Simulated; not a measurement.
**C₂H₄B₂: single points with varied inputs**

Aim: run C₂H₄B₂ under a spread of inputs, and see what each costs and gives.

Computed with an electronic-structure code, Gaussian basis. Level: the settings change from run to run.

1 further run of the same task is left out (it didn't finish).

## (1) The molecule

An earlier PBE0-D4 in a triple-zeta def2 set relaxation fixed the geometry.

SMILES `BB1C=C1`, 8 atoms, charge 0, spin multiplicity 1.

Atoms are counted from 1 here; the program's logs count them from 0.

Bond lengths: B1–B2 1.627 Å, B1–H5 1.198 Å, B1–H6 1.198 Å, B2–C3 1.487 Å, B2–C4 1.487 Å, C3–C4 1.326 Å, C3–H7 1.081 Å, C4–H8 1.081 Å. Angles: B2–B1–H5 121.7°, B2–B1–H6 121.7°, H5–B1–H6 116.6°, B1–B2–C3 153.5°, B1–B2–C4 153.5°, C3–B2–C4 53.0°, B2–C3–C4 63.5°, B2–C3–H7 154.5°, C4–C3–H7 142.0°, B2–C4–C3 63.5°, B2–C4–H8 154.5°, C3–C4–H8 142.0°.

As a file:

```mol
C2H4B2
  3D, bonds by distance, orders not assigned

  8  8  0  0  0  0  0  0  0  0999 V2000
   -0.6549    1.4456   -0.5603 B   0  0
   -0.0138    0.0480   -0.0281 B   0  0
    0.7708   -0.7773    0.9275 C   0  0
    0.2502   -1.4125   -0.1129 C   0  0
   -1.7500    1.8022   -0.2299 H   0  0
   -0.0560    2.1707   -1.3027 H   0  0
    1.3676   -0.9414    1.8134 H   0  0
    0.1783   -2.3924   -0.5630 H   0  0
  1  2  8  0
  2  3  8  0
  3  4  8  0
  1  5  8  0
  1  6  8  0
  3  7  8  0
  4  8  8  0
  2  4  8  0
M  END
```

## (2) r2SCANh/def2-mTZVPP

Options: atoms shaken by 0.15 Å, high accuracy.

The input, in.yaml:

```yaml
crystal:
  periodic: [false, false, false]
  atoms:
    - {symbol: B, position_ang: [-0.640431, 1.446641, -0.536523]}
    - {symbol: B, position_ang: [0.044451, -0.068467, 0.010667]}
    - {symbol: C, position_ang: [0.712710, -0.760278, 1.092887]}
    - {symbol: C, position_ang: [0.218433, -1.252948, 0.385206]}
    - {symbol: H, position_ang: [-1.466790, 1.784404, -0.158284]}
    - {symbol: H, position_ang: [-0.253128, 2.231601, -1.453610]}
    - {symbol: H, position_ang: [1.532304, -0.904892, 1.844898]}
    - {symbol: H, position_ang: [0.195823, -2.307209, -0.381002]}
basis:
  gaussian: {orbitals: def2-mTZVPP}
hamiltonian: {xc: {name: r2SCANh}}
accuracy: high
```

The run is started by

```sh
> dft run in.yaml --threads 2 --pin off --events-out ev --progress --plain --max-ram 4352MiB
```

Standard output:

```text
Functional definition: r2SCANh
  name "r2SCANh"
  cite "Bursch, Neugebauer, Ehlert & Grimme, J. Chem. Phys. 156, 134105 (2022) doi:10.1063/5.0086040"
  cite "Furness, Kaplan, Ning, Perdew & Sun, J. Phys. Chem. Lett. 11, 8208 (2020) doi:10.1021/acs.jpclett.0c02405"
  cite "Furness, Kaplan, Ning, Perdew & Sun, J. Phys. Chem. Lett. 11, 9248 (2020) doi:10.1021/acs.jpclett.0c03077"
  parent r2scan
  parameter a = 0.1
  parameter k0 = 0.174
  parameter k1 = 0.065
  parameter a1 = 4.9479
  exchange = (1 - a)*r2scan_x(k0 = k0, k1 = k1, a1 = a1) + a*exact_x
  correlation = r2scan_c
2044 factors; integrals over basis functions are off by at most 3.1e-9 eV
mean field evaluation 1: about -3462.9259 eV, gradient 8.2e1 eV
mean field evaluation 2: about -3437.5405 eV, gradient 1.2e2 eV
mean field evaluation 4: about -3477.6646 eV, gradient 9.4e0 eV
mean field evaluation 8: about -3477.9950 eV, gradient 2.0e-1 eV
mean field evaluation 16: about -3477.9950 eV, gradient 9.2e-6 eV
mean field -3477.99504787 eV, -127.8139605396 hartree, gradient 8.5e-8 eV, S^2 0.000000; 0 other end points of the search recorded, 0 dependent functions left out
reference -3477.99504880 eV, -127.8139605737 hartree; 13, 13 occupied and 83, 83 virtual orbitals, 2044 factors
Total energy: -3477.99504880 eV, -127.8139605737 hartree
```

Run time: 4.7 s. Hardware: 2 threads of Arm Neoverse V2, shared host; peak memory 0.32 GiB.

## (3) revPBE0/pcseg-2

Set apart from the defaults: atoms shaken by 0.03 Å, D3(BJ) dispersion, relativity set to scalar, the search for lower states set to off.

The input, in.yaml:

```yaml
crystal:
  periodic: [false, false, false]
  atoms:
    - {symbol: B, position_ang: [-0.643652, 1.432217, -0.570616]}
    - {symbol: B, position_ang: [-0.077680, 0.014687, -0.067820]}
    - {symbol: C, position_ang: [0.740110, -0.777533, 0.918472]}
    - {symbol: C, position_ang: [0.234507, -1.388434, -0.135703]}
    - {symbol: H, position_ang: [-1.760445, 1.771882, -0.206133]}
    - {symbol: H, position_ang: [0.014290, 2.174012, -1.292570]}
    - {symbol: H, position_ang: [1.410357, -0.984863, 1.778054]}
    - {symbol: H, position_ang: [0.182217, -2.405536, -0.597260]}
basis:
  gaussian: {orbitals: pcseg-2}
hamiltonian: {xc: {name: revPBE0}, dispersion: d3bj, pseudopotentials: {relativity: scalar}}
scf: {lower_state_search: off}
output: {forces: true}
```

Launched as before.

Standard output (excerpt; [...] marks lines left out):

```text
Functional definition: revPBE0
  name "revPBE0"
  cite "Zhang & Yang, Phys. Rev. Lett. 80, 890 (1998) doi:10.1103/PhysRevLett.80.890"
  cite "Adamo & Barone, J. Chem. Phys. 110, 6158 (1999) doi:10.1063/1.478522"
  cite "Perdew, Burke & Ernzerhof, Phys. Rev. Lett. 77, 3865 (1996) doi:10.1103/PhysRevLett.77.3865"
[...]
884 factors; their error is unknown
[...]
mean field -3489.93021595 eV, -128.2525698764 hartree, gradient 2.0e-6 eV, S^2 0.000000; 0 other end points of the search recorded, 0 dependent functions left out
[...]
reference -3489.93026646 eV, -128.2525717326 hartree; 13, 13 occupied and 163, 163 virtual orbitals, 884 factors
Total energy: -3490.20588269 eV, -128.2627004425 hartree
Relativity: scalar
Atom 0 at    -0.643652     1.432217    -0.570616 Å, force    -0.445121     0.738336    -0.222966 eV/Å
Atom 1 at    -0.077680     0.014687    -0.067820 Å, force     0.398357     0.966157     0.538447 eV/Å
Atom 2 at     0.740110    -0.777533     0.918472 Å, force     0.675678     0.177811     0.616243 eV/Å
Atom 3 at     0.234507    -1.388434    -0.135703 Å, force    -0.076119    -3.033461    -0.832773 eV/Å
Atom 4 at    -1.760445     1.771882    -0.206133 Å, force     0.502531     0.067027    -0.260760 eV/Å
Atom 5 at     0.014290     2.174012    -1.292570 Å, force    -0.433074    -0.322822     0.389848 eV/Å
Atom 6 at     1.410357    -0.984863     1.778054 Å, force    -0.718127     0.301674    -0.655950 eV/Å
Atom 7 at     0.182217    -2.405536    -0.597260 Å, force     0.095876     1.105276     0.427909 eV/Å
Dipole moment:     0.146976    -0.308474     0.108730 e Å
Checks for a lower state left out: stability, starts, cluster_reference, orbital_swaps, neighbouring_geometries, increment
```

Run time: 2.2 s. Hardware: 2 threads of Arm Neoverse V2, shared host; peak memory 0.29 GiB.

Largest force 3.147 eV/Å, dipole 1.72 D.

## (4) PBE/cc-pVTZ

Options: D3(BJ) with three-body dispersion.

The input, in.yaml:

```yaml
crystal:
  periodic: [false, false, false]
  atoms:
    - {symbol: B, position_ang: [-0.654939, 1.445643, -0.560343]}
    - {symbol: B, position_ang: [-0.013831, 0.047975, -0.028086]}
    - {symbol: C, position_ang: [0.770844, -0.777271, 0.927515]}
    - {symbol: C, position_ang: [0.250166, -1.412512, -0.112859]}
    - {symbol: H, position_ang: [-1.750032, 1.802182, -0.229851]}
    - {symbol: H, position_ang: [-0.055961, 2.170737, -1.302663]}
    - {symbol: H, position_ang: [1.367584, -0.941374, 1.813442]}
    - {symbol: H, position_ang: [0.178267, -2.392381, -0.562954]}
basis:
  gaussian: {orbitals: cc-pVTZ}
hamiltonian: {xc: {name: PBE}, dispersion: d3bjatm}
output: {forces: true}
```

Launched as before.

Standard output (excerpt; [...] marks lines left out):

```text
Functional definition: PBE
  name "PBE"
  cite "Perdew, Burke & Ernzerhof, Phys. Rev. Lett. 77, 3865 (1996) doi:10.1103/PhysRevLett.77.3865"
  parent pbe
[...]
992 factors; their error is unknown
[...]
mean field -3484.92525826 eV, -128.0686410739 hartree, gradient 6.7e-6 eV, S^2 0.000000; 0 other end points of the search recorded, 0 dependent functions left out
[...]
reference -3484.92529619 eV, -128.0686424679 hartree; 13, 13 occupied and 163, 163 virtual orbitals, 992 factors
Total energy: -3485.04892101 eV, -128.0731855963 hartree
Atom 0 at    -0.654939     1.445643    -0.560343 Å, force     0.113665    -0.247836     0.094351 eV/Å
Atom 1 at    -0.013831     0.047975    -0.028086 Å, force    -0.311527     0.679163    -0.258659 eV/Å
Atom 2 at     0.770844    -0.777271     0.927515 Å, force     0.214439    -0.014106     0.333778 eV/Å
Atom 3 at     0.250166    -1.412512    -0.112859 Å, force    -0.052288    -0.339356    -0.199147 eV/Å
Atom 4 at    -1.750032     1.802182    -0.229851 Å, force    -0.116951     0.044356     0.031447 eV/Å
Atom 5 at    -0.055961     2.170737    -1.302663 Å, force     0.058712     0.082528    -0.079795 eV/Å
Atom 6 at     1.367584    -0.941374     1.813442 Å, force     0.127440    -0.004220     0.199793 eV/Å
Atom 7 at     0.178267    -2.392381    -0.562954 Å, force    -0.033491    -0.200529    -0.121768 eV/Å
Dipole moment:     0.153293    -0.334138     0.127288 e Å
```

Run time: 1.7 s. Hardware: 2 threads of Arm Neoverse V2, shared host.

Largest force 0.791 eV/Å, dipole 1.87 D.

## (5) PBEsol/STO-3G

This run has atoms shaken by 0.08 Å, D4 dispersion.

The input, in.yaml:

```yaml
crystal:
  periodic: [false, false, false]
  atoms:
    - {symbol: B, position_ang: [-0.511904, 1.497773, -0.584189]}
    - {symbol: B, position_ang: [-0.009163, -0.113557, -0.043135]}
    - {symbol: C, position_ang: [0.854293, -0.847230, 0.871950]}
    - {symbol: C, position_ang: [0.198881, -1.575332, -0.074723]}
    - {symbol: H, position_ang: [-1.678857, 1.772060, -0.246841]}
    - {symbol: H, position_ang: [-0.034264, 2.199944, -1.138542]}
    - {symbol: H, position_ang: [1.239426, -0.968188, 1.643694]}
    - {symbol: H, position_ang: [0.139532, -2.505351, -0.559413]}
basis:
  gaussian: {orbitals: STO-3G}
hamiltonian: {xc: {name: PBEsol}, dispersion: d4}
output: {forces: true}
```

Launched as before.

Standard output (excerpt; [...] marks lines left out):

```text
Functional definition: PBEsol
  name "PBEsol"
  cite "Perdew et al., Phys. Rev. Lett. 100, 136406 (2008) doi:10.1103/PhysRevLett.100.136406"
  cite "Perdew, Burke & Ernzerhof, Phys. Rev. Lett. 77, 3865 (1996) doi:10.1103/PhysRevLett.77.3865"
  parent pbesol
[...]
318 factors; integrals over basis functions are off by at most 1.8e-4 eV
[...]
mean field -3421.83202731 eV, -125.7500076028 hartree, gradient 1.8e-5 eV, S^2 0.000000; 0 other end points of the search recorded, 0 dependent functions left out
[...]
reference -3421.83204845 eV, -125.7500083793 hartree; 13, 13 occupied and 11, 11 virtual orbitals, 318 factors
Total energy: -3421.87087379 eV, -125.7514351845 hartree
Atom 0 at    -0.511904     1.497773    -0.584189 Å, force    -5.278311    -7.881000     5.551628 eV/Å
Atom 1 at    -0.009163    -0.113557    -0.043135 Å, force    -0.582133     4.026806    -1.962402 eV/Å
Atom 2 at     0.854293    -0.847230     0.871950 Å, force    -8.782208     1.115010   -14.209843 eV/Å
Atom 3 at     0.198881    -1.575332    -0.074723 Å, force     0.692279     2.522899     0.301725 eV/Å
Atom 4 at    -1.678857     1.772060    -0.246841 Å, force     1.508597    -0.151284    -0.361684 eV/Å
Atom 5 at    -0.034264     2.199944    -1.138542 Å, force     4.017584     5.034033    -4.146710 eV/Å
Atom 6 at     1.239426    -0.968188     1.643694 Å, force     8.703323    -2.352115    15.455616 eV/Å
Atom 7 at     0.139532    -2.505351    -0.559413 Å, force    -0.279130    -2.314348    -0.628329 eV/Å
Dipole moment:     0.077359    -0.269232     0.073285 e Å
```

Run time: 0.45 s. Hardware: 2 threads of Arm Neoverse V2, shared host.

Largest force 17.893 eV/Å, dipole 1.39 D.

## (6) B2GP-PLYP/aug-cc-pVTZ

Options: multiplicity 3.

The input, in.yaml:

```yaml
crystal:
  periodic: [false, false, false]
  atoms:
    - {symbol: B, position_ang: [-0.654939, 1.445643, -0.560343]}
    - {symbol: B, position_ang: [-0.013831, 0.047975, -0.028086]}
    - {symbol: C, position_ang: [0.770844, -0.777271, 0.927515]}
    - {symbol: C, position_ang: [0.250166, -1.412512, -0.112859]}
    - {symbol: H, position_ang: [-1.750032, 1.802182, -0.229851]}
    - {symbol: H, position_ang: [-0.055961, 2.170737, -1.302663]}
    - {symbol: H, position_ang: [1.367584, -0.941374, 1.813442]}
    - {symbol: H, position_ang: [0.178267, -2.392381, -0.562954]}
basis:
  gaussian: {orbitals: aug-cc-pVTZ}
magnetization: {spin_polarized: true, initial_magnetization: 2}
hamiltonian: {xc: {name: B2GP-PLYP}}
output: {forces: true}
```

Same command.

Standard output (excerpt; [...] marks lines left out):

```text
Functional definition: B2GP-PLYP
  name "B2GP-PLYP"
  cite "Karton, Tarnopolsky, Lamère, Schatz & Martin, J. Phys. Chem. A 112, 12868 (2008) doi:10.1021/jp801805p"
  cite "Becke, Phys. Rev. A 38, 3098 (1988) doi:10.1103/PhysRevA.38.3098"
  cite "Lee, Yang & Parr, Phys. Rev. B 37, 785 (1988) doi:10.1103/PhysRevB.37.785"
[...]
1579 factors; integrals over basis functions are off by at most 9.5e-4 eV
[...]
mean field -3475.69163722 eV, -127.7293117596 hartree, gradient 4.1e-6 eV, S^2 2.010703; 4 other end points of the search recorded, 0 dependent functions left out
4 core orbitals not correlated: weight in the atoms' cores, before any rotation towards them, 1.000 or more for the frozen orbitals, at most 0.000 for the correlated occupied ones
reference -3475.69179358 eV, -127.7293175054 hartree; 10, 8 occupied and 262, 264 virtual orbitals, 1579 factors
second order -15.74780248 eV of doubles, -0.00000000 eV of singles
[...]
Total energy: -3481.36100247 eV, -127.9376570896 hartree
Atom 0 at    -0.654939     1.445643    -0.560343 Å, force    -1.586838     3.460530    -1.317380 eV/Å
Atom 1 at    -0.013831     0.047975    -0.028086 Å, force     1.211691    -2.642812     1.005788 eV/Å
Atom 2 at     0.770844    -0.777271     0.927515 Å, force     0.586197     1.901538     1.578696 eV/Å
Atom 3 at     0.250166    -1.412512    -0.112859 Å, force    -1.284667    -0.378390    -2.158548 eV/Å
Atom 4 at    -1.750032     1.802182    -0.229851 Å, force    -0.144793    -1.097013     0.741817 eV/Å
Atom 5 at    -0.055961     2.170737    -1.302663 Å, force     1.033306    -0.840682    -0.004203 eV/Å
Atom 6 at     1.367584    -0.941374     1.813442 Å, force    -0.009380    -0.325797    -0.126719 eV/Å
Atom 7 at     0.178267    -2.392381    -0.562954 Å, force     0.194483    -0.077375     0.280549 eV/Å
Dipole moment:     0.292409    -0.637413     0.242805 e Å
```

It took 65 s on 2 threads of Arm Neoverse V2, shared host; peak memory 1.4 GiB.

Largest force 4.029 eV/Å, dipole 3.56 D, ⟨S²⟩ 2.011.

(Part 1 of 2 ends here.)
